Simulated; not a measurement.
**BaTiO3: stress in a strained cell**

Aim: deform BaTiO3 (equal xx and yy strain of +2 %) and compute stress, forces and field gradients with LAPW, PAW and all-electron datasets made for the crystal.

Computed with an electronic-structure code (DFT PBEsol, scalar-relativistic, unless a step's input says otherwise).

## (1) Starting point

It takes space group Amm2 (No. 38, orthorhombic). Conventional cell: a = 3.984 Å, b = 5.674 Å, c = 5.692 Å, α = 90.00°, β = 90.00°, γ = 90.00°. Around Ba (site symmetry mm2) lie 12 O at 2.80 to 2.89 Å. Ti (site symmetry mm2) has 6 O at 1.95 to 2.07 Å as nearest neighbours. Around O (site symmetry mm2) lie 2 Ti at 1.99 Å and 4 Ba at 2.80 to 2.89 Å. Around O (site symmetry m) lie 2 Ti at 1.95 to 2.07 Å and 4 Ba at 2.82 to 2.84 Å.

Coordinates:

```xyz
5
Lattice="3.9841 0.0000 0.0000 0.0000 2.8370 2.8458 0.0000 -2.8370 2.8458" Properties=species:S:1:pos:R:3 pbc="T T T"
Ba    0.0000    0.0000    0.0000
Ti    1.9920    0.0000    2.8908
O     0.0000    0.0000    2.8008
O     1.9920   -1.3936    4.2579
O     1.9920    1.3936    4.2579
```

Atoms are numbered in the order of the input: Ba1, Ti2, O3, O4, O5.

## (2) After the deformation

Space group Amm2 before, Amm2 after.

## (3) LAPW, all electrons

The input, input.yaml:

```yaml
crystal:
  lattice:
    - [4.063782, 0.0, 0.0]
    - [0.0, 2.893791, 2.8458]
    - [0.0, -2.893791, 2.8458]
  atoms:
    - { symbol: Ba, position: [0.0, 0.0, 0.0] }
    - { symbol: Ti, position: [0.5, 0.5079, 0.5079] }
    - { symbol: O, position: [0.0, 0.4921, 0.4921] }
    - { symbol: O, position: [0.5, 0.50251, 0.99371] }
    - { symbol: O, position: [0.5, 0.99371, 0.50251] }
kpoints:
  mp_grid: { grid: [8, 8, 8] }
  band_path:
    path:
      - [0.0, 0.0, 0.0]
      - [0.0, 0.5, -0.5]
      - [0.0, 0.5082233056, -0.4917766944]
      - [0.0, 0.4917766944, 0.4917766944]
      - [0.0, 0.0, 0.0]
      - [0.5, 0.0, 0.0]
      - [0.5, 0.4917766944, 0.4917766944]
      - [0.5, 0.5082233056, -0.4917766944]
      - [0.5, 0.5, -0.5]
    npoints: 5
scf:
  occupations: { method: fermi_dirac, width: 0.05 }
hamiltonian:
  xc: pbesol
  pseudopotentials: { kind: all_electron, lapw: { basis_error: 0.001 } }
output:
  forces: true
  stress: true
  eigenvalues: true
```

Launch:

```bash
dft run input.yaml --threads 2 --pin off --max-ram 8192MiB --backend cpu --events-out ev --progress --plain --runs-dir out
```

What it wrote:

```text
LAPW: plane waves up to 10.225 Å⁻¹, error target 1.0e-3 eV per atom; small_component_spin mean_spin; O in spheres of 0.919 Å, 8 of its electrons in bands, Dirac shells []; Ti in spheres of 1.053 Å, 20 of its electrons in bands, Dirac shells []; Ba in spheres of 1.142 Å, 28 of its electrons in bands, Dirac shells []
Engine: dft
Pseudopotentials: kind: all_electron
Pseudopotential: Ba, LAPW, valence charge 28, Koelling and Harmon's equation, gaussian nucleus
Pseudopotential: Ti, LAPW, valence charge 20, Koelling and Harmon's equation, gaussian nucleus
Pseudopotential: O, LAPW, valence charge 8, Koelling and Harmon's equation, gaussian nucleus
Functional definition: PBEsol
  exchange = pbesol_x
  correlation = pbesol_c
Crystal: 5 atoms, lattice volume = 66.932 Å³
Basis set: ecut = 398.34728277482805 eV, 1221 PW (Γ), exchange–correlation at level 2
Bands: 44, of which v1, the nominal top of the filled ones, is band 36 counted from 1 (35 counted from 0)
Symmetry: 4 space group operations
Space group: Amm2 (ITA 38), of the structure as read, at distance tolerance 4.1e-5 Å
k-points: 105 of 512 (time reversal used)
Non-local potential: Ba, projectors of the file, none
Non-local potential: Ti, projectors of the file, none
Non-local potential: O, projectors of the file, none
Initial density: superposition of atomic densities (chi_scale 0.1, normalization cell, long waves kept (reshape's long-wave potential 0.00 eV rms))
Initial wavefunctions: plane waves of lowest kinetic energy (no species holds an atomic orbital)
Functional: x = pbesol(κ = 0.804, μ = 0.12345679012345678), c = pbesol(β = 0.046)
iter 1 solved again at ethr=1.89e-2 eV; its pass at ethr=1.00e-1 eV (dr2=1.36e1 eV) is discarded
SCF iter   1: F=—  HF=-250632.668532 eV  |F-HF|=—  |Δ(HF+E_count)|=         —  Δρ=1.28e-1  dr2=1.36e1  ethr=1.89e-2  ⟨swp⟩=2.0  Hψ=29926  notcnv=0
preconditioner: auto → Resta (q_TF=auto, 2.762 Å⁻¹)  ε∞=3.3  [insulator: Δε(μ)=5.893 eV  Ē_g=18.517 eV  σ=0.050 eV  W_gap=1.00  n_scr=26 (ndim 8)  ℏωp=28.0 eV  f_vac=0.000  D(μ)=0.00/eV (n_scr^D=0)  ε∞_Penn≈3.3]
SCF iter   2: F=—  HF=-250629.424643 eV  |F-HF|=—  |Δ(HF+E_count)|=    3.24e0  Δρ=1.03e-1  dr2=1.05e1  ethr=1.89e-2  ⟨swp⟩=3.0  Hψ=15979  notcnv=0
preconditioner: auto → Kerker (q_TF=auto, 2.762 Å⁻¹)  [metal: Δε(μ)=0.038 eV  Ē_g=11.874 eV  σ=0.050 eV  W_gap=0.19  n_scr=26 (ndim 8)  ℏωp=25.7 eV  f_vac=0.000  D(μ)=1.91/eV (n_scr^D=18)]
SCF iter   3: F=—  HF=-250627.075491 eV  |F-HF|=—  |Δ(HF+E_count)|=    2.35e0  Δρ=4.64e-2  dr2=1.88e0  ethr=1.45e-2  ⟨swp⟩=3.0  Hψ=13895  notcnv=0
SCF iter   4: F=—  HF=-250626.708138 eV  |F-HF|=—  |Δ(HF+E_count)|=   3.67e-1  Δρ=2.53e-2  dr2=5.60e-1  ethr=2.61e-3  ⟨swp⟩=2.0  Hψ=15137  notcnv=0
SCF iter   5: F=—  HF=-250626.758900 eV  |F-HF|=—  |Δ(HF+E_count)|=         —  Δρ=2.14e-2  dr2=4.83e-1  ethr=7.78e-4  ⟨swp⟩=3.0  Hψ=15775  notcnv=0
the basis was enlarged: its passes take 4.2 MiB over the memory plan, 2 of 2 planned eigensolver slots
SCF iter   6: F=—  HF=-250626.646006 eV  |F-HF|=—  |Δ(HF+E_count)|=   1.13e-1  Δρ=9.72e-3  dr2=1.03e-1  ethr=6.71e-4  ⟨swp⟩=2.0  Hψ=13967  notcnv=0
SCF iter   7: F=—  HF=-250626.620416 eV  |F-HF|=—  |Δ(HF+E_count)|=   2.56e-2  Δρ=2.89e-3  dr2=1.09e-2  ethr=1.43e-4  ⟨swp⟩=2.0  Hψ=15058  notcnv=0
SCF iter   8: F=—  HF=-250626.618716 eV  |F-HF|=—  |Δ(HF+E_count)|=   1.70e-3  Δρ=1.91e-3  dr2=4.82e-3  ethr=1.51e-5  ⟨swp⟩=2.0  Hψ=14393  notcnv=0
SCF iter   9: F=—  HF=-250626.617800 eV  |F-HF|=—  |Δ(HF+E_count)|=   9.16e-4  Δρ=1.20e-3  dr2=1.76e-3  ethr=6.70e-6  ⟨swp⟩=2.0  Hψ=14407  notcnv=0
iter 10 solved again at ethr=2.85e-8 eV; its pass at ethr=2.44e-6 eV (dr2=2.05e-5 eV) is discarded
SCF iter  10: F=—  HF=-250626.617326 eV  |F-HF|=—  |Δ(HF+E_count)|=   4.74e-4  Δρ=1.35e-4  dr2=2.04e-5  ethr=2.85e-8  ⟨swp⟩=2.0  Hψ=23790  notcnv=0
SCF iter  11: F=—  HF=-250626.617320 eV  |F-HF|=—  |Δ(HF+E_count)|=   5.71e-6  Δρ=3.50e-5  dr2=7.32e-7  ethr=2.84e-8  ⟨swp⟩=2.0  Hψ=14385  notcnv=0
SCF iter  12: F=—  HF=-250626.617320 eV  |F-HF|=—  |Δ(HF+E_count)|=   4.77e-7  Δρ=1.78e-5  dr2=2.62e-7  ethr=1.02e-9  ⟨swp⟩=3.0  Hψ=15217  notcnv=0
SCF iter  13: F=—  HF=-250626.617320 eV  |F-HF|=—  |Δ(HF+E_count)|=   3.01e-8  Δρ=1.04e-5  dr2=1.19e-7  ethr=3.64e-10  ⟨swp⟩=3.0  Hψ=15276  notcnv=0
SCF iter  14: F=-250626.617320 eV  HF=-250626.617320 eV  |F-HF|=1.25e-8  |Δ(HF+E_count)|=   2.52e-8  Δρ=3.28e-6  dr2=1.34e-8  ethr=1.65e-10  ⟨swp⟩=2.0  Hψ=14385  notcnv=0
SCF 1 converged in 14 iterations: F = -250626.617320 eV  dr2 = 1.34e-8
NSCF: frozen V_eff on 41 k-points
SCF converged after 14 iterations
Free energy (F): -250626.617320 eV
Harris-Foulkes:  -250626.617320 eV  (|F-HF|=1.25e-8)
Internal energy: -250626.617320 eV  (E = F + TS)
E sigma→0 (E₀):  -250626.617320 eV
Fermi energy:    12.333739 eV
--- Per-component energies (eV) ---
  E_band       = -8730.664925
  E_kinetic    = 265302.251467
  E_xc         = -7105.172259
  E_electrostatic = -508823.696529  (all electrons and nuclei)
  E_smearing   = -0.000000  (= −TS)
  E_closure    = 0.000000  (closes the sum)
  E_atoms      = -250585.672184  (free atoms, spherical and without spin; not in F)
  Σ components = -250626.617320   (vs F -250626.617320, Δ=0.00e0)
  Basis errors (estimates in eV, not in F): energy 5.2e-4 per atom: plane waves 4.8e-4 (2.7e-4 summed), levels above the bands 3.1e-65, relativity 4.7e-8, radial functions 4.1e-5, core shells 5.5e-8; eigenvalues (radial functions only) 4.5e-6; not estimated: angular momenta, meshes, grids; target (lapw.basis_error) 1.0e-3; muffin-tin radii O 0.919 Å, Ti 1.053 Å, Ba 1.142 Å
--- Forces (eV/Å), atoms counted from 1 ---
  atom   1  Ba    -0.00000000     0.00000000     0.07836667
  atom   2  Ti    -0.00000000     0.00000000     0.31330965
  atom   3  O     -0.00000000     0.00000000     0.12077797
  atom   4  O      0.00000000     0.12907148    -0.25623737
  atom   5  O      0.00000000    -0.12907148    -0.25623737
  max |Σ_I F_I| component: 2.04e-5 eV/Å
--- Stress (GPa, compression-positive) ---
      -10.515458       0.000000       0.000000
        0.000000     -11.707705      -0.000000
        0.000000      -0.000000      -7.987486
  P = ⅓ Tr σ = -10.0702 GPa (-100.702 kbar)
--- Band table (eV; the first three rows and the last of 105) ---
  k-point 0: bands = ["-519.3657", "-490.7992", "-490.7992", "-490.7717", "-426.9711", "-426.9706", "-426.9680", "-222.6082", "-159.8259", "-159.8253", "-159.8239", "-68.7577", "-68.7570", "-68.7558", "-68.7548", "-68.7545", "-44.9929", "-21.3183", "-21.3047", "-21.3035", "-13.2709", "-5.2353", "-4.5581", "-4.5322", "1.5294", "1.5448", "1.5750", "9.0874", "9.1308", "9.1859", "10.3389", "10.3502", "10.3629", "11.1950", "11.2160", "11.2896", "13.1882", "13.1997", "13.2168", "15.2025", "15.2217", "16.4160", "16.4240", "18.2364"]
  k-point 1: bands = ["-519.3657", "-490.7992", "-490.7992", "-490.7717", "-426.9711", "-426.9706", "-426.9680", "-222.6082", "-159.8259", "-159.8253", "-159.8239", "-68.7577", "-68.7570", "-68.7558", "-68.7548", "-68.7545", "-44.9928", "-21.3221", "-21.3070", "-21.3033", "-13.2567", "-5.2356", "-4.5534", "-4.5271", "1.5650", "1.5663", "1.6136", "8.8857", "9.0945", "9.1120", "10.1432", "10.1750", "10.2796", "10.8775", "11.0994", "11.1626", "13.2178", "13.4804", "13.4906", "15.2073", "15.6179", "16.6825", "16.7066", "18.6093"]
  k-point 2: bands = ["-519.3657", "-490.7992", "-490.7992", "-490.7717", "-426.9711", "-426.9706", "-426.9680", "-222.6082", "-159.8259", "-159.8253", "-159.8239", "-68.7577", "-68.7570", "-68.7558", "-68.7548", "-68.7545", "-44.9925", "-21.3352", "-21.3089", "-21.3027", "-13.2221", "-5.2758", "-4.5271", "-4.4822", "1.6192", "1.6260", "1.7315", "8.3215", "8.9777", "8.9954", "9.8153", "9.8778", "10.0286", "10.2314", "10.9164", "10.9616", "13.2583", "14.0692", "14.0814", "15.2082", "16.3408", "17.3480", "17.4341", "19.6193"]
  k-point 104: bands = ["-519.3657", "-490.7992", "-490.7992", "-490.7717", "-426.9711", "-426.9706", "-426.9680", "-222.6082", "-159.8259", "-159.8253", "-159.8239", "-68.7576", "-68.7569", "-68.7558", "-68.7548", "-68.7545", "-44.9905", "-21.3564", "-21.3444", "-21.3415", "-13.0507", "-4.3861", "-4.3459", "-4.3390", "0.8981", "0.9045", "0.9126", "7.0292", "7.7408", "7.7894", "9.0276", "9.0413", "9.1284", "11.4143", "11.4264", "11.4489", "15.3833", "15.4347", "15.4398", "17.8585", "17.9968", "18.0093", "18.7925", "18.8375"]
```

Run time: 2.8 min. Hardware: 2 threads of Arm Neoverse V2, shared host; peak memory 1 GiB.

Read from it: pressure -10.07 GPa; gap 1.74 eV, indirect from B0 to Γ; largest force 0.313 eV/Å.

## (4) PAW with frozen cores

The input, input.yaml:

```yaml
crystal:
  lattice:
    - [4.063782, 0.0, 0.0]
    - [0.0, 2.893791, 2.8458]
    - [0.0, -2.893791, 2.8458]
  atoms:
    - { symbol: Ba, position: [0.0, 0.0, 0.0] }
    - { symbol: Ti, position: [0.5, 0.5079, 0.5079] }
    - { symbol: O, position: [0.0, 0.4921, 0.4921] }
    - { symbol: O, position: [0.5, 0.50251, 0.99371] }
    - { symbol: O, position: [0.5, 0.99371, 0.50251] }
kpoints:
  mp_grid: { grid: [8, 8, 8] }
scf:
  occupations: { method: fermi_dirac, width: 0.05 }
hamiltonian:
  xc: pbesol
  pseudopotentials: { kind: paw }
output:
  forces: true
  stress: true
  eigenvalues: true
  efg: { contact_densities: true }
```

Launch:

```bash
dft run input.yaml --threads 2 --pin off --max-ram 8192MiB --backend cpu --events-out ev --progress --plain --runs-dir out
```

What it wrote:

```text
Ba: output.efg is read without spin–orbit coupling, which moves field gradients at and beside such atoms by some per cent and up to a factor of two; PAW files take it under magnetization.noncollinear and magnetization.spin_orbit
[... 1 set-up line as earlier in the session ...]
Pseudopotentials: kind: paw
Pseudopotential: Ba, paw, valence charge 10, recommended cutoff 420 eV (normal)
Pseudopotential: Ti, paw, valence charge 12, recommended cutoff 420 eV (normal)
Pseudopotential: O, paw, valence charge 6, recommended cutoff 420 eV (normal)
[... 3 set-up lines as earlier in the session ...]
Crystal: 5 atoms, lattice volume = 66.932 Å³
Basis set: ecut = 420 eV, 1333 PW (Γ), exchange–correlation on 60×60×60 points (8 copies of the dense FFT grid, shifted against one another)
Bands: 25, of which v1, the nominal top of the filled ones, is band 20 counted from 1 (19 counted from 0)
[... 2 set-up lines as earlier in the session ...]
k-points: 105 of 512 (time reversal used)
Non-local potential: Ba, projectors of the file, l = 0: 3, l = 1: 2, l = 2: 2, l = 3: 2
Non-local potential: Ti, projectors of the file, l = 0: 3, l = 1: 2, l = 2: 3, l = 3: 1
Non-local potential: O, projectors of the file, l = 0: 2, l = 1: 2, l = 2: 1
PAW form: soft (Blöchl's): semilocal exchange-correlation on the pseudo side does not see the compensation charge
PAW frozen core: Ba, regenerated for the run's functional, and the local potential with it (the file was generated under x = pbe(κ = 0.804, μ = 0.2195149727645171), c = pbe(β = 0.06672455060314922))
PAW frozen core: Ti, regenerated for the run's functional, and the local potential with it (the file was generated under x = pbe(κ = 0.804, μ = 0.2195149727645171), c = pbe(β = 0.06672455060314922))
PAW frozen core: O, regenerated for the run's functional, and the local potential with it (the file was generated under x = pbe(κ = 0.804, μ = 0.2195149727645171), c = pbe(β = 0.06672455060314922))
PAW one-centre angular grid: Ba, 194 points (default); XC on 64 Gauss nodes
PAW one-centre angular grid: Ti, 590 points (default); XC on 64 Gauss nodes
PAW one-centre angular grid: O, 110 points (default); XC on 64 Gauss nodes
Initial density: superposition of atomic densities (neutral atoms: chi_scale 0, normalization atom), corrected by the library's trained network
Initial wavefunctions: pseudopotential atomic-orbital guess
[... 1 set-up line as earlier in the session ...]
SCF iter   1: F=—  HF=-10027.352697 eV  |F-HF|=—  |Δ(HF+E_count)|=         —  Δρ=1.73e-2  dr2=1.77e-1  ethr=1.77e-3  ⟨swp⟩=6.0  Hψ=12996  notcnv=0
preconditioner: auto → Resta (q_TF=auto, 2.504 Å⁻¹)  ε∞=6.0  [insulator: Δε(μ)=1.551 eV  Ē_g=11.539 eV  σ=0.050 eV  W_gap=1.00  n_scr=18 (ndim 8)  ℏωp=25.7 eV  f_vac=0.000  D(μ)=0.00/eV (n_scr^D=0)  ε∞_Penn≈6.0]
SCF iter   2: F=—  HF=-10027.318263 eV  |F-HF|=—  |Δ(HF+E_count)|=   3.44e-2  Δρ=4.42e-3  dr2=1.64e-2  ethr=4.41e-4  ⟨swp⟩=2.6  Hψ=5146  notcnv=0  defer=68
SCF iter   3: F=—  HF=-10027.316331 eV  |F-HF|=—  |Δ(HF+E_count)|=   1.93e-3  Δρ=1.53e-3  dr2=2.06e-3  ethr=4.10e-5  ⟨swp⟩=2.0  Hψ=3139  notcnv=0  defer=69
SCF iter   4: F=—  HF=-10027.316084 eV  |F-HF|=—  |Δ(HF+E_count)|=   2.48e-4  Δρ=1.39e-4  dr2=1.56e-5  ethr=5.16e-6  ⟨swp⟩=1.8  Hψ=3222  notcnv=0  defer=69
SCF iter   5: F=—  HF=-10027.316045 eV  |F-HF|=—  |Δ(HF+E_count)|=   3.85e-5  Δρ=2.95e-5  dr2=4.66e-7  ethr=3.91e-8  ⟨swp⟩=2.4  Hψ=4752  notcnv=0  defer=69
SCF iter   6: F=-10027.316045 eV  HF=-10027.316045 eV  |F-HF|=6.72e-9  |Δ(HF+E_count)|=   2.57e-7  Δρ=6.83e-6  dr2=2.39e-8  ethr=2.50e-10  ⟨swp⟩=8.5  Hψ=14309  notcnv=0
SCF 1 converged in 6 iterations: F = -10027.316045 eV  dr2 = 2.39e-8
SCF converged after 6 iterations
Free energy (F): -10027.316045 eV
Harris-Foulkes:  -10027.316045 eV  (|F-HF|=6.72e-9)
Internal energy: -10027.316045 eV  (E = F + TS)
E sigma→0 (E₀):  -10027.316045 eV
Fermi energy:    10.463819 eV
--- Per-component energies (eV) ---
  E_band       = -168.429737
  E_kinetic    = 961.819624
  E_local      = -2144.560468  (includes V_loc(G=0)·N_el)
  E_nonlocal   = 206.505227
  E_hartree    = 828.530474
  E_xc         = -484.531744
  E_vxc        = -540.795516  (∫ρ·V_xc dr)
  E_paw        = -6615.891165  (= ΣΔE_a)
  E_vpaw       = -308.469609  (= ΣTr[D̂ρ^β])
  E_aug_tail   = 0.007390  (compensation charges beyond the density's cutoff)
  E_ewald      = -2779.592063
  E_core_change = 0.396681  (= ΣΔE_core)
  E_smearing   = -0.000000  (= −TS)
  E_closure    = -0.000000  (closes the sum)
  Σ components = -10027.316045   (vs F -10027.316045, Δ=0.00e0)
--- Forces (eV/Å), atoms counted from 1 ---
  atom   1  Ba    -0.00000000     0.00000000     0.07840116
  atom   2  Ti    -0.00000000     0.00000000     0.30997002
  atom   3  O     -0.00000000     0.00000000     0.12100144
  atom   4  O     -0.00000000     0.12762071    -0.25469577
  atom   5  O      0.00000000    -0.12762071    -0.25469577
  max |Σ_I F_I| component: 1.89e-5 eV/Å
--- Stress (GPa, compression-positive) ---
      -10.536896       0.000000       0.000000
        0.000000     -11.724514      -0.000000
        0.000000      -0.000000      -8.003190
  P = ⅓ Tr σ = -10.0882 GPa (-100.882 kbar)
--- PAW observables at the nuclei: V_zz in 10²¹ V/m², potentials from the cell's mean, atoms counted from 1 ---
  atom   1  Ba V_zz =    -1.134286   η = 0.5831   by run symmetry: allowed
            electrostatic potential = -9627.073299 V   contact ρ = 2062632.539492 e/Å³
  atom   2  Ti V_zz =    -0.484262   η = 0.0002   by run symmetry: allowed
            electrostatic potential = -2528.901749 V   contact ρ = 56643.913589 e/Å³
  atom   3  O  V_zz =    +2.936900   η = 0.0051   by run symmetry: allowed
            electrostatic potential = -626.742830 V   contact ρ = 2143.999177 e/Å³
  atom   4  O  V_zz =    +2.580436   η = 0.0709   by run symmetry: allowed
            electrostatic potential = -626.720876 V   contact ρ = 2144.046233 e/Å³
  atom   5  O  V_zz =    +2.580436   η = 0.0709   by run symmetry: allowed
            electrostatic potential = -626.720876 V   contact ρ = 2144.046233 e/Å³
--- Band table (eV; the first three rows and the last of 105) ---
  k-point 0: bands = ["-46.8615", "-23.1851", "-23.1716", "-23.1702", "-15.1402", "-7.1072", "-6.4283", "-6.4025", "-0.3404", "-0.3250", "-0.2948", "7.2175", "7.2608", "7.3159", "8.4677", "8.4789", "8.4917", "9.3241", "9.3451", "9.4186", "11.3206", "11.3321", "11.3491", "13.3359", "13.3552"]
  k-point 1: bands = ["-46.8614", "-23.1888", "-23.1739", "-23.1699", "-15.1260", "-7.1075", "-6.4236", "-6.3974", "-0.3046", "-0.3035", "-0.2561", "7.0160", "7.2246", "7.2421", "8.2724", "8.3041", "8.4086", "9.0067", "9.2286", "9.2918", "11.3501", "11.6122", "11.6224", "13.3407", "13.7507"]
  k-point 2: bands = ["-46.8611", "-23.2016", "-23.1757", "-23.1693", "-15.0914", "-7.1475", "-6.3973", "-6.3526", "-0.2504", "-0.2436", "-0.1382", "6.4521", "7.1078", "7.1255", "7.9448", "8.0073", "8.1580", "8.3609", "9.0458", "9.0909", "11.3905", "12.1999", "12.2122", "13.3416", "14.4725"]
  k-point 104: bands = ["-46.8595", "-23.2223", "-23.2104", "-23.2073", "-14.9199", "-6.2567", "-6.2165", "-6.2098", "-0.9716", "-0.9652", "-0.9572", "5.1603", "5.8705", "5.9191", "7.1570", "7.1707", "7.2577", "9.5419", "9.5540", "9.5766", "13.5116", "13.5628", "13.5680", "15.9896", "16.1280"]
```

It took 8.9 s on 2 threads of Arm Neoverse V2, shared host; peak memory 0.46 GiB.

Result: pressure -10.09 GPa; gap on the k mesh 1.74 eV; largest force 0.310 eV/Å; Vzz Ba1 -1.13 (η = 0.58), Ti2 -0.48 (η = 0.00), O3 2.94 (η = 0.01), O4 2.58 (η = 0.07) (10²¹ V/m²).

(Continued in part 2 of 2.)
